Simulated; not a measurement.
# ZrS2: shifting one sublattice, part 2 of 2

Aim: for ZrS2, map the energy as every S atom is pushed off its site.

DFT PBE, scalar-relativistic, plane waves, PAW. The steps go on from the part before.

**9. At x = 0.312 Å**

input.yaml reads:

```yaml
crystal:
  lattice:
    - [3.6299990406, 0.0, 0.0]
    - [-1.8149995203, 3.1436713848, 0.0]
    - [0.0, 0.0, 5.85]
  atoms:
    - { symbol: Zr, position: [0.0, 0.0, 0.0] }
    - { symbol: S, position: [0.2925308102, 0.5850616204, 0.2186960337] }
    - { symbol: S, position: [0.6258641435, 0.251728287, 0.7202960337] }
basis:
  ecutwfc: 420
kpoints:
  mp_grid: { grid: [12, 12, 6] }
hamiltonian:
  xc: pbe
scf:
  occupations: { method: gaussian, width: 0.05 }
output:
  forces: true
  stress: true
  eigenvalues: true
```

Command:

```bash
$ dft run input.yaml --threads 1 --pin off --max-ram 2560MiB --backend cpu --events-out ev --progress --plain --runs-dir out
```

The program printed (excerpt; [...] marks lines left out):

```text
[...]
SCF converged after 7 iterations
Free energy (F): -5992.111444 eV
[...]
E sigma→0 (E₀):  -5992.111444 eV
Fermi energy:    7.823076 eV
[...]
--- Forces (eV/Å), atoms counted from 1 ---
  atom   1  Zr     0.00000000    -2.35272294    -3.46628996
  atom   2  S      0.00000000     2.33692364     2.41461771
  atom   3  S      0.00000000     0.01580359     1.05164836
[...]
--- Stress (GPa, compression-positive) ---
        1.909845       0.000000       0.000000
        0.000000      12.681342       7.249694
        0.000000       7.249694       5.243974
  P = ⅓ Tr σ = 6.6117 GPa (66.117 kbar)
--- Band table (eV; the first three rows and the last of 242) ---
  k-point 0: bands = ["-41.4327", "-19.5782", "-19.4236", "-19.3646", "-5.5980", "-3.8530", "2.7193", "4.2560", "4.3889", "6.8662", "6.9121", "7.4720", "9.2788", "9.5552", "10.0086", "11.9853"]
[...]
```

Wall time 32 s (1 thread of Arm Neoverse V1, shared host); peak memory 0.54 GiB.

**10. Point x = 0.188 Å**

Edit input.yaml of step 9 so:

```diff
@@ -7,4 +7,4 @@
     - { symbol: Zr, position: [0.0, 0.0, 0.0] }
-    - { symbol: S, position: [0.2925308102, 0.5850616204, 0.2186960337] }
-    - { symbol: S, position: [0.6258641435, 0.251728287, 0.7202960337] }
+    - { symbol: S, position: [0.3088518194, 0.6177036389, 0.2308976202] }
+    - { symbol: S, position: [0.6421851528, 0.2843703055, 0.7324976202] }
 basis:
```

Command:

```bash
$ dft run input.yaml --threads 1 --pin off --max-ram 2560MiB --backend cpu --events-out ev --progress --plain --runs-dir out
```

The program printed (excerpt; [...] marks lines left out):

```text
Warning: RAYON_NUM_THREADS=1 ignored (pool sized by the plan → 1); use --threads N
[...]
[... 4 set-up lines as earlier in the session ...]
[...]
Crystal: 3 atoms, lattice volume = 66.757 Å³
Basis set: ecut = 420 eV, 1303 PW (Γ), exchange–correlation on 50×50×80 points (8 copies of the dense FFT grid, shifted against one another)
Bands: 16, of which v1, the nominal top of the filled ones, is band 12 counted from 1 (11 counted from 0)
[... 2 set-up lines as earlier in the session ...]
k-points: 242 of 864 (time reversal used)
[...]
SCF iter   1: F=—  HF=-5992.453750 eV  |F-HF|=—  |Δ(HF+E_count)|=         —  Δρ=1.52e-3  dr2=1.28e-3  ethr=1.77e-3  ⟨swp⟩=5.5  Hψ=21647  notcnv=0
[...]
SCF iter   6: F=-5992.453086 eV  HF=-5992.453086 eV  |F-HF|=1.12e-8  |Δ(HF+E_count)|=   8.24e-8  Δρ=5.56e-6  dr2=4.24e-8  ethr=4.17e-10  ⟨swp⟩=4.1  Hψ=12714  notcnv=0
[...]
SCF converged after 6 iterations
Free energy (F): -5992.453086 eV
[...]
E sigma→0 (E₀):  -5992.453086 eV
Fermi energy:    7.779729 eV
[...]
--- Forces (eV/Å), atoms counted from 1 ---
  atom   1  Zr     0.00000000    -0.88733864    -1.77255642
  atom   2  S      0.00000000     0.84003164     1.17342750
  atom   3  S      0.00000000     0.04728619     0.59902737
[...]
--- Stress (GPa, compression-positive) ---
        2.638970       0.000000       0.000000
        0.000000       6.414600       2.611574
        0.000000       2.611574       3.528499
  P = ⅓ Tr σ = 4.1940 GPa (41.940 kbar)
--- Band table (eV; the first three rows and the last of 242) ---
  k-point 0: bands = ["-41.5208", "-19.6162", "-19.4680", "-19.4446", "-5.5254", "-3.8988", "2.7613", "4.4222", "4.4897", "7.0955", "7.1171", "7.3817", "9.0985", "9.1914", "9.7667", "12.1179"]
[...]
```

Wall time 25 s (1 thread of Arm Neoverse V1, shared host); peak memory 0.54 GiB.

**11. At x = 0.062 Å**

input.yaml reads:

```yaml
crystal:
  lattice:
    - [3.6299990406, 0.0, 0.0]
    - [-1.8149995203, 3.1436713848, 0.0]
    - [0.0, 0.0, 5.85]
  atoms:
    - { symbol: Zr, position: [0.0, 0.0, 0.0] }
    - { symbol: S, position: [0.3251728287, 0.6503456574, 0.2430992067] }
    - { symbol: S, position: [0.658506162, 0.3170123241, 0.7446992067] }
basis:
  ecutwfc: 420
kpoints:
  mp_grid: { grid: [12, 12, 6] }
hamiltonian:
  xc: pbe
scf:
  occupations: { method: gaussian, width: 0.05 }
output:
  forces: true
  stress: true
  eigenvalues: true
  write_density: true
  write_potential: true
  elf: true
  volumetric_format: npy
```

Command:

```bash
$ dft run input.yaml --threads 1 --pin off --max-ram 2560MiB --backend cpu --events-out ev --progress --plain --runs-dir out
```

The program printed (excerpt; [...] marks lines left out):

```text
Warning: RAYON_NUM_THREADS=1 ignored (pool sized by the plan → 1); use --threads N
[...]
[... 4 set-up lines as earlier in the session ...]
[...]
Crystal: 3 atoms, lattice volume = 66.757 Å³
Basis set: ecut = 420 eV, 1303 PW (Γ), exchange–correlation on 50×50×80 points (8 copies of the dense FFT grid, shifted against one another)
Bands: 16, of which v1, the nominal top of the filled ones, is band 12 counted from 1 (11 counted from 0)
[... 2 set-up lines as earlier in the session ...]
k-points: 242 of 864 (time reversal used)
[...]
SCF iter   1: F=—  HF=-5992.584779 eV  |F-HF|=—  |Δ(HF+E_count)|=         —  Δρ=1.37e-3  dr2=1.70e-3  ethr=1.77e-3  ⟨swp⟩=5.5  Hψ=21548  notcnv=0
[...]
SCF iter   6: F=-5992.584096 eV  HF=-5992.584096 eV  |F-HF|=9.90e-9  |Δ(HF+E_count)|=   1.27e-7  Δρ=4.34e-6  dr2=2.74e-8  ethr=4.17e-10  ⟨swp⟩=9.1  Hψ=24604  notcnv=0
[...]
SCF converged after 6 iterations
Free energy (F): -5992.584096 eV
[...]
E sigma→0 (E₀):  -5992.584096 eV
Fermi energy:    7.774493 eV
[...]
--- Forces (eV/Å), atoms counted from 1 ---
  atom   1  Zr     0.00000000    -0.19612872    -0.53338420
  atom   2  S      0.00000000     0.14100848     0.38129213
  atom   3  S      0.00000000     0.05512203     0.15206791
[...]
--- Stress (GPa, compression-positive) ---
        3.117916       0.000000       0.000000
        0.000000       3.531670       0.292576
        0.000000       0.292576       2.740022
  P = ⅓ Tr σ = 3.1299 GPa (31.299 kbar)
--- Band table (eV; the first three rows and the last of 242) ---
  k-point 0: bands = ["-41.5758", "-19.6577", "-19.4948", "-19.4923", "-5.4766", "-3.9250", "2.7815", "4.5241", "4.5328", "7.2411", "7.2535", "7.3581", "8.9449", "8.9547", "9.6429", "12.2184"]
[...]
```

Run time: 36 s. Hardware: 1 thread of Arm Neoverse V1, shared host; peak memory 0.53 GiB.

Axes a, b and c in the maps are those of this run's conventional cell (a, b, c = 6.287, 3.630, 5.850 Å).

Density in a lattice plane of the grid's cell (edges 6.29 and 5.85 Å, at 0.000 of the third edge), which holds Zr and S.

Ten even steps from ' ' (0.01 e/Å³) to '@' (3.92 e/Å³):
```
@@@@##::                      ......    ..--##@@
**++--..                  ....::::::........--++
....                      ..::::::::::::..    ..
                          ..::..  ..::::..      
                          ..::::....::::..      
                          ..::::::::::..        
                            ..........          
                                                
                                                
                                                
            ....::::..                          
          ..::::::::::..                        
        ....::::  ..::::..                      
        ..::::::  ..::::..                      
....    ....::::::::::..                      ..
**++--..........::......                  ..--++
@@@@##--..                                ::##@@
**@@%%--..                              ..--%%@@
```
Columns run along the first of these edges and rows up along the second, over one cell in 24 and 18 even steps from the bottom left corner. Atoms in the plane (fractional): Zr at (0.00, 0.00), S at (0.67, 0.76), S at (0.34, 0.26).

ELF in the same plane.

Ten even steps from ' ' (0.00) to '@' (0.91):
```
++##%%**..  ....::....::--++####%%%%##==::**%%##
%%%%**::            ..--**%%%%%%%%%%%%##==--**%%
----..              ::++%%@@%%##==**%%@@##--::--
        ....        ::++%%@@##::  ..##@@@@**::  
                    ..++%%@@%%==..::##@@@@%%--..
                    ..==##@@@@@@%%@@@@@@@@##--..
                      ..++%%@@@@@@@@@@@@##==..  
                        ..==##%%%%%%%%**--..    
          ..--++**++--..    ..--==--::..        
      ..--**%%@@@@@@%%**--                      
    ..--##@@@@@@@@@@@@@@##--                    
    ::**%%@@@@%%##%%@@@@%%**::                  
    ::**@@@@%%--  ..**@@%%**--          ....    
    ..++%%@@%%--  ..**%%%%**--          ..      
----::::**%%@@##**##%%@@%%**::              ..::
%%%%##----**%%%%%%%%%%%%**==::..          ::**%%
++##%%##::--**########++--::..::::::..  ..**%%##
  --%%##::..::==++==--::::::--++++++--..::##%%--
```
Columns run along the first of these edges and rows up along the second, over one cell in 24 and 18 even steps from the bottom left corner. Atoms in the plane (fractional): Zr at (0.00, 0.00), S at (0.67, 0.76), S at (0.34, 0.26).

Both are smooth fields of the valence electrons: close to the nuclei they are not physical.

Outside the cores ELF peaks at 0.92 beside S, off the lines to its neighbours, 0.8 Å from S.

**12. The scan collected**

All points in order; energies are free energies above the reference cell:

```csv
x (Å),ΔE (meV/cell),force on the moved atoms (eV/Å),pressure (GPa),gap on the mesh (eV)
-0.500,1713.1,9.804,13.8,0.44
-0.250,282.4,2.687,5.2,0.76
0.000,0.0,0.000,3.0,0.80
0.062,14.3,-0.466,3.1,0.81
0.125,60.1,-1.020,3.5,0.82
0.188,145.3,-1.741,4.2,0.80
0.312,487.0,-3.911,6.6,0.70
0.375,778.1,-5.464,8.5,0.63
0.438,1178.0,-7.404,10.9,0.55
```

Not run, since symmetry makes them alike: 0.500 repeats -0.500, -0.375 repeats 0.375, 0.250 repeats -0.250, -0.125 repeats 0.125. Energy, pressure and gap are the same there.

**13. Summary of results**

This closing draws on all 2 parts.

```
                                                        quantity                                      value
force constant along x, from the points at -0.250, 0 and 0.062 Å  8.11 eV/Å² for the 2 moved atoms together
```

The restoring force grows by 8.11 eV/Å per Å near the site for the 2 atoms together, 4.05 on average. The step of 0.25 Å is wide, so anharmonic terms mix in. No sampled point lies below the undisturbed cell. The gap on the mesh stays between 0.44 and 0.82 eV. Layers here are held mostly by dispersion, which this level lacks, so their spacing and the stiffness across them are unreliable there.
